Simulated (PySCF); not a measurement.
# C6H6ClN: NMR shifts

Aim: predict the NMR shifts of C6H6ClN (`Nc1cccc(Cl)c1`).

Programs: PySCF 2.14.0, with density-fitted response routines of our own. Each step states its level of theory. These are calculated values for one molecule in the gas phase, unless marked as measured. Atoms count from 0, in the outputs and in this text.

### 1 The molecule as given

14 atoms, charge 0, multiplicity 1; geometry from: GFN2-xTB.

Bonds of the start (Å): N0–C1 1.38, C1–C2 1.40, C2–C3 1.38, C3–C4 1.39, C4–C5 1.38, C5–Cl6 1.73, C5–C7 1.38, C7–C1 1.40, N0–H8 1.01, N0–H9 1.01, C2–H10 1.08, C3–H11 1.08, C4–H12 1.08, C7–H13 1.08.

### 2 Shielding tensors: PBE0/pcSseg-1

Job settings and geometry (Å):

```
{"job": {"kind": "nmr", "xc": "PBE0", "basis": "pcSseg-1"}, "charge": 0, "multiplicity": 1}
N      2.287320    -0.339413    -0.092560
C      0.932763    -0.110600    -0.029529
C      0.414748     1.171345    -0.227541
C     -0.949241     1.379704    -0.232802
C     -1.831938     0.329443    -0.039575
C     -1.313534    -0.939088     0.159862
Cl    -2.391160    -2.270246     0.414070
C      0.047777    -1.171693     0.168710
H      2.890140     0.456279     0.034012
H      2.624289    -1.200042     0.305463
H      1.093997     1.997430    -0.378893
H     -1.336705     2.375556    -0.386094
H     -2.897445     0.490038    -0.043455
H      0.428310    -2.169186     0.326166
```

With the program's defaults for keys left out, this is: GIAO PBE0/pcSseg-1 NMR shielding, non-relativistic, gas phase.

What will the session give for the following? 13C shifts against TMS (PBE0/pcSseg-1); 1H shifts against TMS (PBE0/pcSseg-1, means over atoms taken as alike); 15N shifts against NH3 (PBE0/pcSseg-1); 35Cl shifts against HCl (PBE0/pcSseg-1). Wanted: 13C shifts against TMS; 1H shifts against TMS; 15N shifts against NH3; 35Cl shifts against HCl.

As calculated:

| quantity | value |
| --- | --- |
| 13C shifts against TMS (PBE0/pcSseg-1) | 153.0, 147.0, 136.0, 122.3, 117.1, 114.3 ppm |
| 1H shifts against TMS (PBE0/pcSseg-1, means over atoms taken as alike) | 7.32, 6.79, 6.67, 6.50, 3.46 ppm |
| 15N shifts against NH3 (PBE0/pcSseg-1) | 76.9 ppm |
| 35Cl shifts against HCl (PBE0/pcSseg-1) | 235 ppm |
| measured, and computed on the same scale | C5 δ 135.0, 147.0 ppm |

At PBE0/pcSseg-1: The largest span, 462 ppm, is at Cl6, where the paramagnetic term is -431 ppm. The one measured 13C shift is missed by +12.0 ppm (computed less measured, unscaled). Vibration, temperature and solvent are missing from the calculation, and it holds one conformer, so part of the miss against the measured shifts is not the functional's. NICS(1)zz of -23 ppm above the planar ring from C1 marks a diatropic (aromatic) ring current.

**Sources of the measured values.**

From Viesser, Ducati, Tormena, Autschbach, PCCP 2018 (ESI), for a solution: 13C shift of C5 in CDCl3 against TMS 135 ppm.

Cost: the PBE0/pcSseg-1 NMR shielding run behind this (14 atoms in its input) took 37 s of wall time on one thread (processor not recorded).
